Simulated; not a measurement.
# Al2O3: P on a O site

What does P on a O site do to the electrons of Al2O3? The defect is relaxed in a supercell and its densities are compared with the perfect crystal's.

Method: DFT PBE, scalar-relativistic, plane waves, PAW.

## Step 1: The starting structure

The structure is trigonal, space group R-3c (No. 167). Conventional cell: a = 4.761 Å, b = 4.761 Å, c = 12.996 Å, α = 90.00°, β = 90.00°, γ = 120.00°. Around Al (site symmetry 3) lie 6 O at 1.85 to 1.97 Å. Around O (site symmetry 2) lie 4 Al at 1.85 to 1.97 Å.

Coordinates:

```xyz
40
Lattice="-4.7605 -2.7485 4.3319 4.7605 -2.7485 4.3319 0.0000 5.4970 4.3319" Properties=species:S:1:pos:R:3 pbc="T T T"
Al    0.0000    0.0000    4.5765
Al    0.0000   -2.7485    8.9084
Al   -2.3803    1.3742    8.9084
Al    2.3803    1.3742    8.9084
Al    0.0000    0.0000    1.9213
Al    0.0000   -2.7485    6.2531
Al   -2.3802    1.3742    6.2531
Al    2.3803    1.3742    6.2531
Al   -2.3802   -1.3742    4.0872
Al    2.3803   -1.3742    4.0872
Al    0.0000    2.7485    4.0872
Al    0.0000    0.0000    8.4191
Al   -2.3803   -1.3742    6.7425
Al    2.3803   -1.3742    6.7425
Al    0.0000    2.7485    6.7425
Al    0.0000    0.0000   11.0743
O     1.4600    0.0000    3.2489
O     1.4600   -2.7485    7.5808
O    -0.9203    1.3742    7.5808
O     3.8402    1.3742    7.5808
O    -0.7300    1.2644    3.2489
O    -0.7300   -1.4841    7.5808
O    -3.1102    2.6386    7.5808
O     1.6503    2.6386    7.5808
O    -0.7300   -1.2644    3.2489
O    -0.7300   -4.0128    7.5808
O    -3.1102    0.1099    7.5808
O     1.6503    0.1099    7.5808
O    -3.8402   -1.3742    5.4148
O     0.9203   -1.3742    5.4148
O    -1.4600    2.7485    5.4148
O    -1.4600    0.0000    9.7467
O    -1.6503   -2.6386    5.4148
O     3.1102   -2.6386    5.4148
O     0.7300    1.4841    5.4148
O     0.7300   -1.2644    9.7467
O    -1.6503   -0.1099    5.4148
O     3.1102   -0.1099    5.4148
O     0.7300    4.0128    5.4148
O     0.7300    1.2644    9.7467
```

The runs take a perfect supercell of 40 atoms; the defect goes to fractional position (0.097, 0.403, 0.250).

## Step 2: The perfect supercell

input.yaml reads:

```yaml
crystal:
  lattice:
    - [-4.7605, -2.748476, 4.331867]
    - [4.7605, -2.748476, 4.331867]
    - [0.0, 5.496952, 4.331867]
  atoms:
    - { symbol: Al, position: [0.35216, 0.35216, 0.35216] }
    - { symbol: Al, position: [0.85216, 0.85216, 0.35216] }
    - { symbol: Al, position: [0.85216, 0.35216, 0.85216] }
    - { symbol: Al, position: [0.35216, 0.85216, 0.85216] }
    - { symbol: Al, position: [0.14784, 0.14784, 0.14784] }
    - { symbol: Al, position: [0.64784, 0.64784, 0.14784] }
    - { symbol: Al, position: [0.64784, 0.14784, 0.64784] }
    - { symbol: Al, position: [0.14784, 0.64784, 0.64784] }
    - { symbol: Al, position: [0.64784, 0.14784, 0.14784] }
    - { symbol: Al, position: [0.14784, 0.64784, 0.14784] }
    - { symbol: Al, position: [0.14784, 0.14784, 0.64784] }
    - { symbol: Al, position: [0.64784, 0.64784, 0.64784] }
    - { symbol: Al, position: [0.85216, 0.35216, 0.35216] }
    - { symbol: Al, position: [0.35216, 0.85216, 0.35216] }
    - { symbol: Al, position: [0.35216, 0.35216, 0.85216] }
    - { symbol: Al, position: [0.85216, 0.85216, 0.85216] }
    - { symbol: O, position: [0.09666, 0.40334, 0.25] }
    - { symbol: O, position: [0.59666, 0.90334, 0.25] }
    - { symbol: O, position: [0.59666, 0.40334, 0.75] }
    - { symbol: O, position: [0.09666, 0.90334, 0.75] }
    - { symbol: O, position: [0.25, 0.09666, 0.40334] }
    - { symbol: O, position: [0.75, 0.59666, 0.40334] }
    - { symbol: O, position: [0.75, 0.09666, 0.90334] }
    - { symbol: O, position: [0.25, 0.59666, 0.90334] }
    - { symbol: O, position: [0.40334, 0.25, 0.09666] }
    - { symbol: O, position: [0.90334, 0.75, 0.09666] }
    - { symbol: O, position: [0.90334, 0.25, 0.59666] }
    - { symbol: O, position: [0.40334, 0.75, 0.59666] }
    - { symbol: O, position: [0.90334, 0.09666, 0.25] }
    - { symbol: O, position: [0.40334, 0.59666, 0.25] }
    - { symbol: O, position: [0.40334, 0.09666, 0.75] }
    - { symbol: O, position: [0.90334, 0.59666, 0.75] }
    - { symbol: O, position: [0.75, 0.40334, 0.09666] }
    - { symbol: O, position: [0.25, 0.90334, 0.09666] }
    - { symbol: O, position: [0.25, 0.40334, 0.59666] }
    - { symbol: O, position: [0.75, 0.90334, 0.59666] }
    - { symbol: O, position: [0.59666, 0.25, 0.40334] }
    - { symbol: O, position: [0.09666, 0.75, 0.40334] }
    - { symbol: O, position: [0.09666, 0.25, 0.90334] }
    - { symbol: O, position: [0.59666, 0.75, 0.90334] }
basis:
  ecutwfc: 420
  fft_grid_basis: typed
kpoints:
  mp_grid: { grid: [3, 3, 3] }
hamiltonian:
  xc: pbe
  pseudopotentials: { kind: paw }
scf:
  occupations: { method: gaussian, width: 0.05 }
output:
  forces: true
  stress: false
  eigenvalues: true
  bader: false
  write_density: true
  volumetric_format: npy
```

The run is started by

```console
$ dft run input.yaml --threads 4 --pin off --max-ram 10240MiB --backend cpu --events-out ev --progress --plain --runs-dir out
```

Standard output, cut to the lines that bear on the results:

```text
Warning: RAYON_NUM_THREADS=4 ignored (pool sized by the plan → 4); use --threads N
[...]
Pseudopotentials: kind: paw
Pseudopotential: Al, paw, valence charge 3, recommended cutoff 420 eV (normal), Al.paw
Pseudopotential: O, paw, valence charge 6, recommended cutoff 420 eV (normal), O.paw
Functional definition: PBE
[...]
Crystal: 40 atoms, lattice volume = 340.072 Å³
Basis set: ecut = 420 eV, 6681 PW (Γ), exchange–correlation on 96×96×96 points (8 copies of the dense FFT grid, shifted against one another)
Bands: 136, of which v1, the nominal top of the filled ones, is band 96 counted from 1 (95 counted from 0)
Symmetry: 48 space group operations
Space group: R-3c (ITA 167), of the structure as read, at distance tolerance 7.0e-5 Å
[...]
SCF iter   6: F=-22278.201977 eV  HF=-22278.201977 eV  |F-HF|=5.48e-9  |Δ(HF+E_count)|=   9.97e-8  Δρ=1.99e-6  dr2=7.92e-9  ethr=5.21e-11  ⟨swp⟩=10.8  Hψ=2890  notcnv=0
[...]
SCF converged after 6 iterations
Free energy (F): -22278.201977 eV
[...]
E sigma→0 (E₀):  -22278.201977 eV
Fermi energy:    10.859325 eV
[...]
--- Forces (eV/Å), atoms counted from 1 ---
  atom   1  Al    -0.00000000    -0.00000000    -0.02897938
  atom   2  Al    -0.00000000     0.00000000    -0.02897938
  atom   3  Al    -0.00000000     0.00000000    -0.02897938
  atom   4  Al    -0.00000000    -0.00000000    -0.02897938
  atom   5  Al     0.00000000    -0.00000000     0.02897938
  atom   6  Al     0.00000000    -0.00000000     0.02897938
  atom   7  Al    -0.00000000    -0.00000000     0.02897938
  atom   8  Al     0.00000000    -0.00000000     0.02897938
[...]
--- Band table (eV; the first three rows and the last of 6) ---
[...]
```

Wall time 4.2 s (4 threads of Intel Xeon Platinum 8488C (Sapphire Rapids), shared host); peak memory 1.4 GiB.

(Continued in part 2 of 4.)
